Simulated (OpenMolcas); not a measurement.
# Au³⁺ among point charges: CASSCF and CASPT2 levels and susceptibility, part 2 of 2

Aim: the splitting of the states of Au³⁺ in the field of 6 point charges, its lowest levels with spin-orbit coupling and its magnetic susceptibility.

OpenMolcas 26.06; ANO-RCC-VTZP, DKH2, active space 8 electrons in 5 orbitals (5d), orbitals: per spin and parity. Surroundings: 6 point charges of -1.7 e arranged as an octahedron (Oh), 2.01 Å from the ion. The steps go on from the part before.

### 6 CASPT2: IPEA 0.25, imaginary shift 0.1 (closed shells correlated: 5s 5p)

Contents of a.inp:

```
>>> COPY JOB001 $Project.JobIph
&CASPT2
Multistate=10 1 2 3 4 5 6 7 8 9 10
NoMult
Frozen=14 16
IPEA=0.25
Imaginary=0.1
MaxIter=60
WThr=0.0 0.3 0.05
PrWF=0.5
NoMix
>>> COPY JOB002 $Project.JobIph
&CASPT2
Multistate=15 1 2 3 4 5 6 7 8 9 10 11 12 13 14 15
NoMult
Frozen=14 16
IPEA=0.25
Imaginary=0.1
MaxIter=60
WThr=0.0 0.3 0.05
PrWF=0.5
NoMix
```

The program printed:

```text
Orbital specifications:
      -----------------------

      Symmetry species                           1   2
                                                ag  au
      Frozen orbitals                           14  16
      Inactive orbitals                          1   3
      Active orbitals                            5   0
      Secondary orbitals                        22  23
      Deleted orbitals                           0   0
      Number of basis functions                 42  42
Type of calculation                        SS-CASPT2
      Fock operator                              state-specific
      IPEA shift                                 0.25
      Real shift                                 0.00
      Imaginary shift                            0.10
      The input orbitals will be transformed to quasi-canonical
Reference energy:      -18999.6207995021
      E2 (Non-variational):      -0.4035747302
      Shift correction:          -0.0001376138
      E2 (Variational):          -0.4037123440
      Total energy:          -19000.0245118461
      Residual norm:              0.0000002197
      Reference weight:           0.93716
      Contributions to the CASPT2 correlation energy
      Active & Virtual Only:         -0.1863781015
      One Inactive Excited:          -0.1618396502
      Two Inactive Excited:          -0.0553569786
Reference energy:      -18999.5875003097
      E2 (Non-variational):      -0.4046851006
      Shift correction:          -0.0001427726
      E2 (Variational):          -0.4048278732
      Total energy:          -18999.9923281829
      Residual norm:              0.0000003491
      Reference weight:           0.93661
      Contributions to the CASPT2 correlation energy
      Active & Virtual Only:         -0.1871387173
      One Inactive Excited:          -0.1622158315
      Two Inactive Excited:          -0.0553305517
::    CASPT2 Root  1     Total energy: -19000.02451185
::    CASPT2 Root  2     Total energy: -18999.99232818
::    CASPT2 Root  3     Total energy: -18999.99118037
::    CASPT2 Root  4     Total energy: -18999.99274684
::    CASPT2 Root  5     Total energy: -18999.96881032
::    CASPT2 Root  6     Total energy: -18999.96937483
::    CASPT2 Root  7     Total energy: -18999.96968427
::    CASPT2 Root  8     Total energy: -18999.93353600
::    CASPT2 Root  9     Total energy: -18999.93379592
::    CASPT2 Root 10     Total energy: -18999.93352704
Orbital specifications:
      -----------------------

      Symmetry species                           1   2
                                                ag  au
      Frozen orbitals                           14  16
      Inactive orbitals                          1   3
      Active orbitals                            5   0
      Secondary orbitals                        22  23
      Deleted orbitals                           0   0
      Number of basis functions                 42  42
Type of calculation                        SS-CASPT2
      Fock operator                              state-specific
      IPEA shift                                 0.25
      Real shift                                 0.00
      Imaginary shift                            0.10
      The input orbitals will be transformed to quasi-canonical
Reference energy:      -18999.5543614901
      E2 (Non-variational):      -0.4161013980
      Shift correction:          -0.0001974388
      E2 (Variational):          -0.4162988369
      Total energy:          -18999.9706603270
      Residual norm:              0.0000004697
      Reference weight:           0.93242
      Contributions to the CASPT2 correlation energy
      Active & Virtual Only:         -0.1965000175
      One Inactive Excited:          -0.1609756201
      Two Inactive Excited:          -0.0586257604
Reference energy:      -18999.5543614901
      E2 (Non-variational):      -0.4161439696
      Shift correction:          -0.0001989235
      E2 (Variational):          -0.4163428931
      Total energy:          -18999.9707043832
      Residual norm:              0.0000004661
      Reference weight:           0.93239
      Contributions to the CASPT2 correlation energy
      Active & Virtual Only:         -0.1965418600
      One Inactive Excited:          -0.1609763503
      Two Inactive Excited:          -0.0586257593
::    CASPT2 Root  1     Total energy: -18999.97066033
::    CASPT2 Root  2     Total energy: -18999.97070438
::    CASPT2 Root  3     Total energy: -18999.94013453
::    CASPT2 Root  4     Total energy: -18999.94020168
::    CASPT2 Root  5     Total energy: -18999.93877771
::    CASPT2 Root  6     Total energy: -18999.93583827
::    CASPT2 Root  7     Total energy: -18999.91896169
::    CASPT2 Root  8     Total energy: -18999.91901953
::    CASPT2 Root  9     Total energy: -18999.91906436
::    CASPT2 Root 10     Total energy: -18999.89448953
::    CASPT2 Root 11     Total energy: -18999.89445597
::    CASPT2 Root 12     Total energy: -18999.89255030
::    CASPT2 Root 13     Total energy: -18999.89253994
::    CASPT2 Root 14     Total energy: -18999.89274054
::    CASPT2 Root 15     Total energy: -18999.79452735
```

This run took 3.3 s in all on 1 thread, shared host.

SS-CASPT2: lowest energy less the reference's lowest, -0.4037 hartree; reference weights 0.930 to 0.937.

States without spin-orbit coupling:

| state | degeneracy | E (cm-1) | free-ion L (%) |
| --- | --- | --- | --- |
| 3A2 | 1 | 0 | F (100) |
| 3T2 | 3 | 7117 | F (100) |
| 1E | 2 | 11814 | D (77) |
| 3T1 | 3 | 12120 | F (92) |
| 1T2 | 3 | 18613 | D (87) |
| 1A1 | 1 | 19462 | G (96) |
| 3T1 | 3 | 19949 | P (92) |
| 1T1 | 3 | 23154 | G (100) |
| 1E | 2 | 28540 | G (77) |
| 1T2 | 3 | 28949 | G (87) |
| 1A1 | 1 | 50476 | S (96) |

With spin-orbit coupling:

| E (cm-1) | Degeneracy | Label | 2S+1 |
| --- | --- | --- | --- |
| 0 | 3 | T2 | 3 |
| 4720 | 2 | E | 3 |
| 6330 | 3 | T1 | 3 |
| 8350 | 1 | A1 | 3 |
| 10040 | 2 | E | 3 |
| 12160 | 3 | T2 | 3 |
| 16040 | 1 | A2 | 3 |
| 18340 | 3 | T2 | 3 |
| 18500 | 3 | T1 | 3 |
| 23000 | 3 | T2 | 3 |
| 24370 | 1 | A1 | 3 |
| 26630 | 2 | E | 3 |
| 28540 | 3 | T1 | 3 |
| 28660 | 1 | A1 | 1 |
| 29870 | 2 | E | 1 |
| 30880 | 3 | T1 | 1 |
| 33760 | 3 | T2 | 1 |
| 39110 | 2 | E | 1 |
| 39230 | 3 | T2 | 1 |
| 62540 | 1 | A1 | 1 |

Powder χT (cm³ K/mol): 2.41 at 2 K, 2.41 at 5 K, 2.42 at 10 K, 2.42 at 20 K, 2.43 at 50 K, 2.44 at 100 K, 2.46 at 150 K, 2.48 at 200 K, 2.49 at 250 K, 2.51 at 300 K.

### 7 The methods side by side

A. CASSCF
B. SS-CASPT2, IPEA 0.25, imaginary shift 0.1 (closed shells correlated: 5s 5p)

| method | ground state | first state of that spin (cm-1) | first gap with spin-orbit (cm-1) | χT at 300 K |
| --- | --- | --- | --- | --- |
| A | 3A2 | 3T2 7308 | 5114.8 | 2.52 |
| B | 3A2 | 3T2 7117 | 4719.9 | 2.51 |

### 8 What came out

The summary covers parts 1 to 2.

```
                                            quantity                                                                        value
                                              method  SS-CASPT2, IPEA 0.25, imaginary shift 0.1 (closed shells correlated: 5s 5p)
                              spin-free ground state                                              3A2, 1-fold in its orbital part
first state of the same spin within the active space                                                             3T2 at 7120 cm⁻¹
                                        lowest level                                                                    3-fold T2
                                          next level                                                                  4719.9 cm⁻¹
                                         χT at 300 K                                                               2.51 cm³ K/mol
                           effective moment at 300 K                                                                      4.48 μB
```

Cost by method:

| method | time of its own steps | time with the reference |
| --- | --- | --- |
| A. CASSCF | 3.9 s | 3.9 s |
| B. SS-CASPT2, IPEA 0.25, imaginary shift 0.1, +5s 5p | 3.3 s | 7.2 s |

Times are of one thread on a shared host.

The spin-free ground state (3A2) comes to 100 % from free-ion F terms and keeps the highest spin of the shell. χT at 300 K is 2.51, against 1.00 cm³ K/mol for the spin alone, so orbital moment adds to it. CASPT2 does not keep the components of a term degenerate, and the means are used. The field of point charges can differ much from that of real complexes. This is an electrostatic model: the charges have no orbitals.
